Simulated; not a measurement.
# ZnS2: symmetry broken, then relaxed, part 2 of 2

This session takes ZnS2 and sets out to break the symmetry and see whether a relaxation comes back.

DFT PBEsol, scalar-relativistic, plane waves, PAW.

## 5. Relaxing from there

The input, input.yaml:

```yaml
crystal:
  lattice:
    - [5.8882712479, 0.0, 0.0]
    - [0.0, 5.8882712479, 0.0]
    - [0.0, 0.0, 5.8882712479]
  atoms:
    - { symbol: Zn, position: [0.4052994771, 0.5750559012, 0.0184787539] }
    - { symbol: Zn, position: [0.5188048357, 0.0335753337, 0.4477756859] }
    - { symbol: Zn, position: [-0.0306311917, 0.5068306844, 0.4912256354] }
    - { symbol: Zn, position: [0.0187390154, -0.0696888064, -0.0488959923] }
    - { symbol: S, position: [0.1247329408, 0.8509524668, 0.42826441] }
    - { symbol: S, position: [0.8406010053, 0.4640917493, 0.1941072477] }
    - { symbol: S, position: [0.4032400213, 0.0494212769, 0.9429901582] }
    - { symbol: S, position: [0.5679681636, 0.6650974869, 0.5089248153] }
    - { symbol: S, position: [0.842416714, 0.1196554493, 0.6078035502] }
    - { symbol: S, position: [0.2269470458, 0.508882325, 0.8081356186] }
    - { symbol: S, position: [0.6283140774, 0.8946628317, 0.1629253638] }
    - { symbol: S, position: [0.4535678953, 0.4014633011, 0.4382647533] }
basis:
  ecutwfc: 420
kpoints:
  mp_grid: { grid: [4, 4, 4] }
hamiltonian:
  xc: pbesol
scf:
  occupations: { method: gaussian, width: 0.05 }
output:
  forces: true
  stress: true
  eigenvalues: true
relax:
  adjacent_minimum: "off"
  f_tol: 0.01
  max_steps: 80
  cell: { stress_tol: 0.1 }
```

Command:

```sh
$ dft run input.yaml --threads 2 --pin off --max-ram 5120MiB --backend cpu --events-out ev --progress --plain --runs-dir out
```

The log of the run:

```text
Warning: RAYON_NUM_THREADS=2 ignored (pool sized by the plan → 2); use --threads N
[... 7 set-up lines as earlier in the session ...]
Crystal: 12 atoms, lattice volume = 204.157 Å³
Basis set: ecut = 420 eV, 3911 PW (Γ), exchange–correlation on 80×80×80 points (8 copies of the dense FFT grid, shifted against one another)
Bands: 60, of which v1, the nominal top of the filled ones, is band 48 counted from 1 (47 counted from 0)
[... 2 set-up lines as earlier in the session ...]
k-points: 36 of 64 (time reversal used)
[... 10 set-up lines as earlier in the session ...]
SCF iter   1: F=—  HF=-20193.514311 eV  |F-HF|=—  |Δ(HF+E_count)|=         —  Δρ=8.95e-3  dr2=2.85e-1  ethr=1.77e-3  ⟨swp⟩=6.8  Hψ=9751  notcnv=0  defer=65
preconditioner: auto → Kerker (q_TF=auto, 2.406 Å⁻¹)  [metal: Δε(μ)=0.008 eV  Ē_g=10.277 eV  σ=0.050 eV  W_gap=0.09  n_scr=56 (ndim 8)  ℏωp=25.5 eV  f_vac=0.009  D(μ)=6.40/eV (n_scr^D=32)]
SCF iter   2: F=—  HF=-20193.462974 eV  |F-HF|=—  |Δ(HF+E_count)|=   5.13e-2  Δρ=4.91e-3  dr2=9.73e-2  ethr=2.97e-4  ⟨swp⟩=1.9  Hψ=2603  notcnv=0  defer=176
SCF iter   3: F=—  HF=-20193.448140 eV  |F-HF|=—  |Δ(HF+E_count)|=   1.48e-2  Δρ=2.32e-3  dr2=7.82e-3  ethr=1.01e-4  ⟨swp⟩=2.0  Hψ=3643  notcnv=0  defer=191
SCF iter   4: F=—  HF=-20193.444395 eV  |F-HF|=—  |Δ(HF+E_count)|=   3.74e-3  Δρ=8.20e-4  dr2=1.31e-3  ethr=8.14e-6  ⟨swp⟩=2.0  Hψ=3477  notcnv=0  defer=191
SCF iter   5: F=—  HF=-20193.444264 eV  |F-HF|=—  |Δ(HF+E_count)|=   1.32e-4  Δρ=2.49e-4  dr2=3.22e-4  ethr=1.37e-6  ⟨swp⟩=2.7  Hψ=4128  notcnv=0  defer=200
SCF iter   6: F=—  HF=-20193.444256 eV  |F-HF|=—  |Δ(HF+E_count)|=   7.75e-6  Δρ=1.03e-4  dr2=3.87e-5  ethr=3.35e-7  ⟨swp⟩=2.0  Hψ=3334  notcnv=0  defer=200
SCF iter   7: F=—  HF=-20193.444299 eV  |F-HF|=—  |Δ(HF+E_count)|=   4.28e-5  Δρ=1.11e-4  dr2=1.84e-5  ethr=4.04e-8  ⟨swp⟩=2.0  Hψ=3617  notcnv=0  defer=200
SCF iter   8: F=—  HF=-20193.444290 eV  |F-HF|=—  |Δ(HF+E_count)|=   8.41e-6  Δρ=2.66e-5  dr2=2.79e-6  ethr=1.92e-8  ⟨swp⟩=2.0  Hψ=3614  notcnv=0  defer=201
SCF iter   9: F=—  HF=-20193.444291 eV  |F-HF|=—  |Δ(HF+E_count)|=   4.57e-7  Δρ=7.26e-6  dr2=3.07e-7  ethr=2.90e-9  ⟨swp⟩=2.0  Hψ=3394  notcnv=0  defer=201
SCF iter  10: F=-20193.444291 eV  HF=-20193.444291 eV  |F-HF|=4.24e-8  |Δ(HF+E_count)|=   3.38e-8  Δρ=4.01e-6  dr2=3.80e-8  ethr=1.04e-10  ⟨swp⟩=10.6  Hψ=10097  notcnv=0
SCF 1 converged in 10 iterations: F = -20193.444291 eV  dr2 = 3.80e-8
relax step   1: F+E_penalty+E_count = -20193.44429064 eV  Δ(F+E_penalty+E_count) = +0.000e0 eV  max|allowed force component| = 1.369e1 eV/Å  Δτ_max = 0.0000 Å  P = +25.192 GPa  Ω = 204.157 Å³  (10 SCF iters, dr2 threshold 1.00e-7 eV, accepted)
Crystal: 12 atoms, lattice volume = 213.859 Å³
Basis set: ecut = 420 eV, 4171 PW (Γ), exchange–correlation on 80×80×80 points (8 copies of the dense FFT grid, shifted against one another)
Initial density: handed on by an earlier stage of this run
Initial wavefunctions: those handed on with the density
iter 1 solved again at ethr=1.08e-3 eV; its pass at ethr=3.10e-3 eV (dr2=1.03e0 eV) is discarded
SCF iter   1: F=—  HF=-20201.596727 eV  |F-HF|=—  |Δ(HF+E_count)|=         —  Δρ=2.12e-2  dr2=1.04e0  ethr=1.08e-3  ⟨swp⟩=2.5  Hψ=11731  notcnv=0
preconditioner: auto → Kerker (q_TF=auto, 2.387 Å⁻¹)  [metal: Δε(μ)=0.023 eV  Ē_g=9.973 eV  σ=0.050 eV  W_gap=0.25  n_scr=54 (ndim 8)  ℏωp=24.9 eV  f_vac=0.004  D(μ)=5.01/eV (n_scr^D=26)]
SCF iter   2: F=—  HF=-20201.396873 eV  |F-HF|=—  |Δ(HF+E_count)|=   2.00e-1  Δρ=1.02e-2  dr2=3.18e-1  ethr=1.08e-3  ⟨swp⟩=2.1  Hψ=3988  notcnv=0
SCF iter   3: F=—  HF=-20201.327552 eV  |F-HF|=—  |Δ(HF+E_count)|=   6.93e-2  Δρ=5.30e-3  dr2=6.27e-2  ethr=3.31e-4  ⟨swp⟩=2.7  Hψ=4206  notcnv=0  defer=200
SCF iter   4: F=—  HF=-20201.302621 eV  |F-HF|=—  |Δ(HF+E_count)|=   2.49e-2  Δρ=1.73e-3  dr2=1.06e-2  ethr=6.53e-5  ⟨swp⟩=2.0  Hψ=3812  notcnv=0  defer=200
SCF iter   5: F=—  HF=-20201.301308 eV  |F-HF|=—  |Δ(HF+E_count)|=   1.31e-3  Δρ=3.93e-4  dr2=7.15e-4  ethr=1.10e-5  ⟨swp⟩=2.9  Hψ=4382  notcnv=0  defer=198
SCF iter   6: F=—  HF=-20201.301318 eV  |F-HF|=—  |Δ(HF+E_count)|=   1.04e-5  Δρ=3.28e-4  dr2=2.07e-4  ethr=7.44e-7  ⟨swp⟩=2.0  Hψ=3381  notcnv=0  defer=198
SCF iter   7: F=—  HF=-20201.301255 eV  |F-HF|=—  |Δ(HF+E_count)|=   6.31e-5  Δρ=1.58e-4  dr2=6.20e-5  ethr=2.16e-7  ⟨swp⟩=2.0  Hψ=3405  notcnv=0  defer=198
SCF iter   8: F=—  HF=-20201.301243 eV  |F-HF|=—  |Δ(HF+E_count)|=   1.25e-5  Δρ=4.27e-5  dr2=8.95e-6  ethr=6.46e-8  ⟨swp⟩=2.7  Hψ=4069  notcnv=0  defer=198
SCF iter   9: F=—  HF=-20201.301243 eV  |F-HF|=—  |Δ(HF+E_count)|=   1.95e-7  Δρ=1.49e-5  dr2=1.24e-6  ethr=9.33e-9  ⟨swp⟩=2.1  Hψ=3197  notcnv=0  defer=198
SCF iter  10: F=-20201.301243 eV  HF=-20201.301243 eV  |F-HF|=4.57e-7  |Δ(HF+E_count)|=   2.53e-7  Δρ=1.23e-5  dr2=2.95e-7  ethr=1.25e-9  ⟨swp⟩=10.9  Hψ=11191  notcnv=0
SCF 2 converged in 10 iterations: F = -20201.301243 eV  dr2 = 2.95e-7
relax step   2: F+E_penalty+E_count = -20201.30124284 eV  Δ(F+E_penalty+E_count) = -7.857e0 eV  max|allowed force component| = 4.561e0 eV/Å  Δτ_max = 0.1944 Å  P = +5.959 GPa  Ω = 213.859 Å³  energy of the carried Pulay correction = -3.701e-3 eV  (10 SCF iters, dr2 threshold 1.20e-6 eV, accepted)
Crystal: 12 atoms, lattice volume = 214.669 Å³
Basis set: ecut = 420 eV, 4183 PW (Γ), exchange–correlation on 80×80×80 points (8 copies of the dense FFT grid, shifted against one another)
iter 1 solved again at ethr=5.99e-4 eV; its pass at ethr=3.10e-3 eV (dr2=5.75e-1 eV) is discarded
SCF iter   1: F=—  HF=-20204.233219 eV  |F-HF|=—  |Δ(HF+E_count)|=         —  Δρ=1.56e-2  dr2=5.74e-1  ethr=5.99e-4  ⟨swp⟩=2.4  Hψ=10816  notcnv=0
preconditioner: auto → Resta (q_TF=auto, 2.386 Å⁻¹)  ε∞=7.3  [insulator: Δε(μ)=0.119 eV  Ē_g=9.866 eV  σ=0.050 eV  W_gap=0.90  n_scr=54 (ndim 8)  ℏωp=24.8 eV  f_vac=0.000  D(μ)=0.29/eV (n_scr^D=0)  ε∞_Penn≈7.3]
SCF iter   2: F=—  HF=-20204.124671 eV  |F-HF|=—  |Δ(HF+E_count)|=   1.09e-1  Δρ=7.44e-3  dr2=1.37e-1  ethr=5.98e-4  ⟨swp⟩=3.0  Hψ=3919  notcnv=0
preconditioner: auto → Kerker (q_TF=auto, 2.386 Å⁻¹)  [metal: Δε(μ)=0.016 eV  Ē_g=9.812 eV  σ=0.050 eV  W_gap=0.18  n_scr=54 (ndim 8)  ℏωp=24.8 eV  f_vac=0.000  D(μ)=3.15/eV (n_scr^D=18)]
SCF iter   3: F=—  HF=-20204.103540 eV  |F-HF|=—  |Δ(HF+E_count)|=   2.11e-2  Δρ=3.90e-3  dr2=2.30e-2  ethr=1.43e-4  ⟨swp⟩=2.1  Hψ=4170  notcnv=0  defer=192
SCF iter   4: F=—  HF=-20204.092063 eV  |F-HF|=—  |Δ(HF+E_count)|=   1.15e-2  Δρ=1.53e-3  dr2=6.71e-3  ethr=2.39e-5  ⟨swp⟩=2.0  Hψ=3617  notcnv=0  defer=192
SCF iter   5: F=—  HF=-20204.092072 eV  |F-HF|=—  |Δ(HF+E_count)|=   8.63e-6  Δρ=1.28e-3  dr2=5.75e-3  ethr=6.99e-6  ⟨swp⟩=2.0  Hψ=3635  notcnv=0  defer=192
SCF iter   6: F=—  HF=-20204.091312 eV  |F-HF|=—  |Δ(HF+E_count)|=   7.60e-4  Δρ=5.22e-4  dr2=1.06e-3  ethr=5.99e-6  ⟨swp⟩=1.0  Hψ=1980  notcnv=0  defer=192
SCF iter   7: F=—  HF=-20204.091214 eV  |F-HF|=—  |Δ(HF+E_count)|=   9.79e-5  Δρ=1.82e-4  dr2=5.97e-5  ethr=1.11e-6  ⟨swp⟩=3.0  Hψ=3623  notcnv=0  defer=192
SCF iter   8: F=—  HF=-20204.091186 eV  |F-HF|=—  |Δ(HF+E_count)|=   2.81e-5  Δρ=5.84e-5  dr2=9.97e-6  ethr=6.22e-8  ⟨swp⟩=2.0  Hψ=3422  notcnv=0  defer=192
SCF iter   9: F=—  HF=-20204.091185 eV  |F-HF|=—  |Δ(HF+E_count)|=   8.35e-7  Δρ=1.68e-5  dr2=1.30e-6  ethr=1.04e-8  ⟨swp⟩=2.8  Hψ=3687  notcnv=0  defer=192
SCF iter  10: F=-20204.091184 eV  HF=-20204.091185 eV  |F-HF|=5.16e-7  |Δ(HF+E_count)|=   8.23e-8  Δρ=1.28e-5  dr2=3.62e-7  ethr=1.25e-9  ⟨swp⟩=11.8  Hψ=11080  notcnv=0
SCF 3 converged in 10 iterations: F = -20204.091184 eV  dr2 = 3.62e-7
relax step   3: F+E_penalty+E_count = -20204.09118426 eV  Δ(F+E_penalty+E_count) = -2.790e0 eV  max|allowed force component| = 2.999e0 eV/Å  Δτ_max = 0.1949 Å  P = +0.346 GPa  Ω = 214.669 Å³  energy of the carried Pulay correction = -4.002e-3 eV  (10 SCF iters, dr2 threshold 1.20e-6 eV, accepted)
[... 13 lines left out ...]
relax step   4: F+E_penalty+E_count = -20205.72163304 eV  Δ(F+E_penalty+E_count) = -1.630e0 eV  max|allowed force component| = 2.191e0 eV/Å  Δτ_max = 0.1952 Å  P = -1.711 GPa  Ω = 214.110 Å³  energy of the carried Pulay correction = -3.795e-3 eV  (8 SCF iters, dr2 threshold 1.20e-6 eV, accepted)
[... 13 lines left out ...]
relax step   5: F+E_penalty+E_count = -20206.77849639 eV  Δ(F+E_penalty+E_count) = -1.057e0 eV  max|allowed force component| = 1.294e0 eV/Å  Δτ_max = 0.1965 Å  P = -1.573 GPa  Ω = 212.462 Å³  energy of the carried Pulay correction = -3.179e-3 eV  (8 SCF iters, dr2 threshold 1.20e-6 eV, accepted)
[... 13 lines left out ...]
relax step   6: F+E_penalty+E_count = -20207.45317573 eV  Δ(F+E_penalty+E_count) = -6.747e-1 eV  max|allowed force component| = 8.547e-1 eV/Å  Δτ_max = 0.2000 Å  P = -1.496 GPa  Ω = 210.369 Å³  energy of the carried Pulay correction = -2.390e-3 eV  (8 SCF iters, dr2 threshold 1.20e-6 eV, accepted)
[... 13 lines left out ...]
relax step   7: F+E_penalty+E_count = -20207.88097596 eV  Δ(F+E_penalty+E_count) = -4.278e-1 eV  max|allowed force component| = 4.578e-1 eV/Å  Δτ_max = 0.2000 Å  P = -0.938 GPa  Ω = 207.288 Å³  energy of the carried Pulay correction = -1.214e-3 eV  (8 SCF iters, dr2 threshold 1.20e-6 eV, accepted)
[... 13 lines left out ...]
relax step   8: F+E_penalty+E_count = -20207.99418827 eV  Δ(F+E_penalty+E_count) = -1.132e-1 eV  max|allowed force component| = 4.858e-2 eV/Å  Δτ_max = 0.2000 Å  P = -0.089 GPa  Ω = 204.538 Å³  energy of the carried Pulay correction = -1.487e-4 eV  (8 SCF iters, dr2 threshold 1.20e-6 eV, accepted)
[... 10 lines left out ...]
relax step   9: F+E_penalty+E_count = -20207.99863020 eV  Δ(F+E_penalty+E_count) = -4.442e-3 eV  max|allowed force component| = 2.324e-3 eV/Å  Δτ_max = 0.0244 Å  P = +0.007 GPa  Ω = 204.243 Å³  energy of the carried Pulay correction = -3.363e-5 eV  (6 SCF iters, dr2 threshold 4.00e-7 eV, accepted)
Initial wavefunctions: pseudopotential atomic-orbital guess (no wavefunctions were taken with the density)
iter 1 solved again at ethr=3.03e-7 eV; its pass at ethr=3.10e-3 eV (dr2=2.91e-4 eV) is discarded
SCF iter   1: F=—  HF=-20207.998059 eV  |F-HF|=—  |Δ(HF+E_count)|=         —  Δρ=5.20e-6  dr2=7.24e-8  ethr=3.03e-7  ⟨swp⟩=3.0  Hψ=15424  notcnv=0
eigensolver tolerance schedule: the retry pair's looser diagonalisation over-reported the residual by 4012.90 of it (diagonalisation noise at 0.64 of the residual, at the tolerance the schedule requests for it); recorded, not acted on — ethr = c·dr2/N_el stays at c = 1.0e-1
preconditioner: auto → Resta (q_TF=auto, 2.406 Å⁻¹)  ε∞=7.2  [insulator: Δε(μ)=1.297 eV  Ē_g=10.254 eV  σ=0.050 eV  W_gap=1.00  n_scr=56 (ndim 8)  ℏωp=25.5 eV  f_vac=0.000  D(μ)=0.00/eV (n_scr^D=0)  ε∞_Penn≈7.2]
SCF iter   2: F=—  HF=-20207.998668 eV  |F-HF|=—  |Δ(HF+E_count)|=   6.09e-4  Δρ=3.53e-6  dr2=3.24e-8  ethr=7.54e-11  ⟨swp⟩=2.3  Hψ=3903  notcnv=0
SCF iter   3: F=—  HF=-20207.998668 eV  |F-HF|=—  |Δ(HF+E_count)|=   1.40e-8  Δρ=1.92e-6  dr2=5.33e-9  ethr=3.37e-11  ⟨swp⟩=2.0  Hψ=3598  notcnv=0
SCF iter   4: F=—  HF=-20207.998668 eV  |F-HF|=—  |Δ(HF+E_count)|=   1.74e-9  Δρ=6.05e-7  dr2=6.02e-10  ethr=5.55e-12  ⟨swp⟩=2.0  Hψ=3591  notcnv=0
SCF iter   5: F=-20207.998668 eV  HF=-20207.998668 eV  |F-HF|=4.37e-11  |Δ(HF+E_count)|=  3.64e-12  Δρ=2.86e-7  dr2=1.44e-10  ethr=1.00e-12  ⟨swp⟩=5.1  Hψ=7776  notcnv=0
SCF 10 converged in 5 iterations: F = -20207.998668 eV  dr2 = 1.44e-10
relax step  10: F+E_penalty+E_count = -20207.99866777 eV  Δ(F+E_penalty+E_count) = -3.758e-5 eV  max|allowed force component| = 2.257e-3 eV/Å  Δτ_max = 0.0000 Å  P = -0.003 GPa  Ω = 204.243 Å³  stress off target by 6.42e-2 GPa  SCF on the basis re-selected at this cell (its energy is not comparable with the rows above)  (5 SCF iters)
basis re-selected at this cell: Δ(F+E_penalty+E_count) = -3.758e-5 eV, ΔP = -0.010 GPa vs the last step (what re-selecting the basis moved, of the pressure what is left beyond the Pulay correction that the steps carried, after the strain that the cell walked since its last selection, with what the two solves' SCF thresholds leave and, on support functions, any second-order correction that the steps lacked; it is no measure of the basis error at this ecutwfc). This SCF's stress stands 6.42e-2 GPa from its target on what of the cell is left free (relax.cell.stress_tol is 1.00e-1 GPa) and its largest allowed force component is 2.26e-3 eV/Å (relax.f_tol is 1.00e-2 eV/Å): within both
SCF converged after 5 iterations
Free energy (F): -20207.998668 eV
Harris-Foulkes:  -20207.998668 eV  (|F-HF|=4.37e-11)
Internal energy: -20207.998668 eV  (E = F + TS)
E sigma→0 (E₀):  -20207.998668 eV
Fermi energy:    9.147277 eV
--- Per-component energies (eV) ---
  E_band       = 168.398333
  E_kinetic    = 1381.642479
  E_local      = -8077.288189  (includes V_loc(G=0)·N_el)
  E_nonlocal   = 2699.807799
  E_hartree    = 3355.712823
  E_xc         = -1311.349815
  E_vxc        = -909.037896  (∫ρ·V_xc dr)
  E_paw        = -11844.935901  (= ΣΔE_a)
  E_vpaw       = -1638.150582  (= ΣTr[D̂ρ^β])
  E_aug_tail   = -0.001444  (compensation charges beyond the density's cutoff)
  E_ewald      = -6415.271433
  E_core_change = 3.685014  (= ΣΔE_core)
  E_smearing   = -0.000000  (= −TS)
  E_closure    = -0.000000  (closes the sum)
  Σ components = -20207.998668   (vs F -20207.998668, Δ=0.00e0)
--- Forces (eV/Å), atoms counted from 1 ---
  atom   1  Zn     0.00006006    -0.00138165    -0.00225625
  atom   2  Zn    -0.00018257     0.00065259    -0.00143227
  atom   3  Zn     0.00041795    -0.00003445    -0.00012960
  atom   4  Zn    -0.00039245     0.00085741     0.00186632
  atom   5  S     -0.00012219    -0.00106015     0.00052825
  atom   6  S      0.00126602     0.00005588     0.00016284
  atom   7  S     -0.00102038    -0.00036102    -0.00102848
  atom   8  S     -0.00001190     0.00037949     0.00022088
  atom   9  S     -0.00025002     0.00056732     0.00193907
  atom  10  S      0.00033574     0.00067702     0.00020800
  atom  11  S      0.00046837    -0.00079320     0.00060658
  atom  12  S     -0.00056723     0.00044032    -0.00068203
  max |Σ_I F_I| component: 3.30e-6 eV/Å
--- Stress (GPa, compression-positive) ---
        0.064001      -0.004417      -0.001323
       -0.004417      -0.056644       0.000682
       -0.001323       0.000682      -0.016533
  P = ⅓ Tr σ = -0.0031 GPa (-0.031 kbar)
--- Band table (eV; the first three rows and the last of 36) ---
  k-point 0: bands = ["-7.8616", "-6.7137", "-6.7118", "-6.7083", "-3.3159", "-3.3131", "-3.3094", "-2.5891", "1.0396", "1.0416", "1.0421", "1.3582", "1.3592", "1.3600", "1.3705", "1.3725", "1.6570", "1.6572", "1.6575", "1.7411", "1.7436", "1.7440", "1.7557", "1.7560", "1.7560", "1.7893", "1.7893", "1.7894", "2.3642", "2.6380", "2.6397", "2.6405", "2.7840", "2.7861", "2.7876", "3.3821", "3.3885", "4.2160", "4.2163", "4.2206", "4.8772", "4.8837", "4.8871", "7.7316", "7.7318", "7.7322", "8.4889", "8.5009", "9.9668", "10.9581", "11.2417", "11.2427", "11.2447", "13.3566", "13.3653", "13.3735", "13.5301", "13.5388", "13.5685", "14.7874"]
  k-point 1: bands = ["-7.7179", "-6.9103", "-6.6925", "-6.6881", "-3.3041", "-3.2945", "-3.2692", "-2.7750", "1.0560", "1.0944", "1.1260", "1.3149", "1.3549", "1.3769", "1.3828", "1.4167", "1.5857", "1.6046", "1.6057", "1.6272", "1.6734", "1.7043", "1.7101", "1.7222", "1.7503", "1.7568", "1.7623", "1.7658", "2.0787", "2.0887", "2.2165", "2.3473", "3.0484", "3.0662", "3.6744", "3.7040", "3.8745", "3.9947", "4.4602", "4.7423", "5.0903", "5.2622", "5.4041", "7.3834", "7.4569", "7.5455", "7.9544", "8.4486", "10.2381", "10.2422", "10.8156", "10.9113", "11.7023", "12.2457", "12.6734", "13.2374", "13.4902", "13.5662", "13.7956", "14.3995"]
  k-point 2: bands = ["-7.3410", "-7.3409", "-6.6692", "-6.6692", "-3.2853", "-3.2851", "-3.0890", "-3.0888", "1.0713", "1.0714", "1.1492", "1.1493", "1.3901", "1.3902", "1.4079", "1.4079", "1.5515", "1.5515", "1.5898", "1.5899", "1.6213", "1.6214", "1.6644", "1.6644", "1.7442", "1.7442", "1.7551", "1.7551", "2.0568", "2.0570", "2.0780", "2.0782", "3.2037", "3.2038", "3.7196", "3.7198", "4.3262", "4.3265", "5.1252", "5.1254", "5.6020", "5.6024", "6.4595", "6.4597", "6.6756", "6.6757", "8.2650", "8.2651", "10.3044", "10.3045", "10.3137", "10.3139", "11.9509", "11.9517", "12.3035", "12.3041", "13.0485", "13.0487", "14.2970", "14.2970"]
  k-point 35: bands = ["-6.9232", "-6.9231", "-6.9230", "-6.9228", "-3.5636", "-3.5634", "-3.5631", "-3.5629", "0.9543", "0.9544", "0.9544", "0.9545", "1.2341", "1.2341", "1.2342", "1.2343", "1.6874", "1.6874", "1.6875", "1.6875", "1.7374", "1.7374", "1.7375", "1.7375", "1.7899", "1.7899", "1.7899", "1.7899", "2.8486", "2.8487", "2.8488", "2.8489", "3.4079", "3.4080", "3.4081", "3.4082", "5.9260", "5.9261", "5.9262", "5.9263", "5.9682", "5.9682", "5.9686", "5.9687", "6.0120", "6.0122", "6.0123", "6.0125", "10.3305", "10.3306", "10.3309", "10.3310", "11.7413", "11.7414", "11.7419", "11.7422", "13.1239", "13.1243", "13.1246", "13.1249"]
--- Relaxed structure (9 steps of the walk, 9 accepted, 1 SCFs on fresh bases) ---
  F+E_penalty+E_count = -20207.99866777 eV   max|allowed force component| = 2.257e-3 eV/Å   (the final SCF, on the basis selected at the relaxed cell)
  cell:  # Å, volume = 204.2427 Å³
    - [5.882529524722386, 0.00022055538745856446, 0.0001602462867622992]
    - [0.00022055538745856446, 5.894351279904904, -2.098687573640404e-5]
    - [0.0001602462867622992, -2.098687573640404e-5, 5.890423226997119]
  atoms:
    - { symbol: Zn, position: [0.49995994812359884, 0.5001865264831732, 0.00025944896698114404] }
    - { symbol: Zn, position: [0.49998858033258126, -0.00012244872826910116, 0.5001667183563743] }
    - { symbol: Zn, position: [-3.171930861881052e-5, 0.5000439655451409, 0.49990670033286594] }
    - { symbol: Zn, position: [3.6231573374330964e-5, -8.228384978286175e-5, -0.000250150366837252] }
    - { symbol: S, position: [0.10183113123164803, 0.8982704171123003, 0.398157977397707] }
    - { symbol: S, position: [0.8981684190466855, 0.3982356894247805, 0.1016937215330176] }
    - { symbol: S, position: [0.39824113260948907, 0.10182111932417304, 0.898325144538901] }
    - { symbol: S, position: [0.601784891176848, 0.6016991939390137, 0.6018004652281393] }
    - { symbol: S, position: [0.8982095970441125, 0.10172811244346888, 0.6016093302275263] }
    - { symbol: S, position: [0.10177556566945058, 0.6016769889210002, 0.8982207651342524] }
    - { symbol: S, position: [0.6018189875546095, 0.8983235688629035, 0.10175538683645821] }
    - { symbol: S, position: [0.3982172349462209, 0.3982191504220989, 0.39835449181461524] }
```

It took 4.5 min on 2 threads of Arm Neoverse V2, shared host; peak memory 0.64 GiB.

Relaxation path:

```
step  energy from step 1 (eV/cell)  largest force component (eV/Å)  pressure (GPa)  volume (Å³)
   1                        0.0000                         13.6929           25.19       204.16
   2                       -7.8570                          4.5609            5.96       213.86
   3                      -10.6469                          2.9990            0.35       214.67
   4                      -12.2773                          2.1915           -1.71       214.11
   5                      -13.3342                          1.2939           -1.57       212.46
   6                      -14.0089                          0.8547           -1.50       210.37
   7                      -14.4367                          0.4578           -0.94       207.29
   8                      -14.5499                          0.0486           -0.09       204.54
   9                      -14.5543                          0.0023            0.01       204.24
  10                      -14.5544                          0.0023            0.00       204.24
```

Step 1 is the start. Step 10 repeats the geometry before it on a plane-wave basis chosen anew for that cell, so its energy need not be comparable with the rows above.

|  | before | after | change |
| --- | --- | --- | --- |
| a (Å) | 5.888 | 5.883 | -0.1 % |
| b (Å) | 5.888 | 5.894 | +0.1 % |
| c (Å) | 5.888 | 5.890 | 0.0 % |
| volume (Å³/atom) | 17.01 | 17.02 | 0.0 % |
| shortest distance (Å) | 1.670 | 2.076 | +24.3 % |
| space group (0.01 Å) | P1 | Pbca | changed |

## 6. Summary of results

This closing draws on all 2 parts. Changes of volume or cell count from the first structure of part 1.

```
                                 quantity                                    value
                  cost of the disturbance                          1212.9 meV/atom
end of the relaxation, from the reference                            +0.0 meV/atom
                        final space group  Pa-3 (tolerance 0.05 Å; reference Pa-3)
                            volume change                                  +0.04 %
```

**Reading.** The relaxation returns to the undisturbed structure, within 1.5 meV/atom: a sign of a true local minimum against this disturbance. Spin polarisation is off in the runs that give these values; a magnetic solution could lie lower. Where forces pass 15 eV/Å atoms stand far too close, the PAW spheres overlap strongly and those numbers are rough.
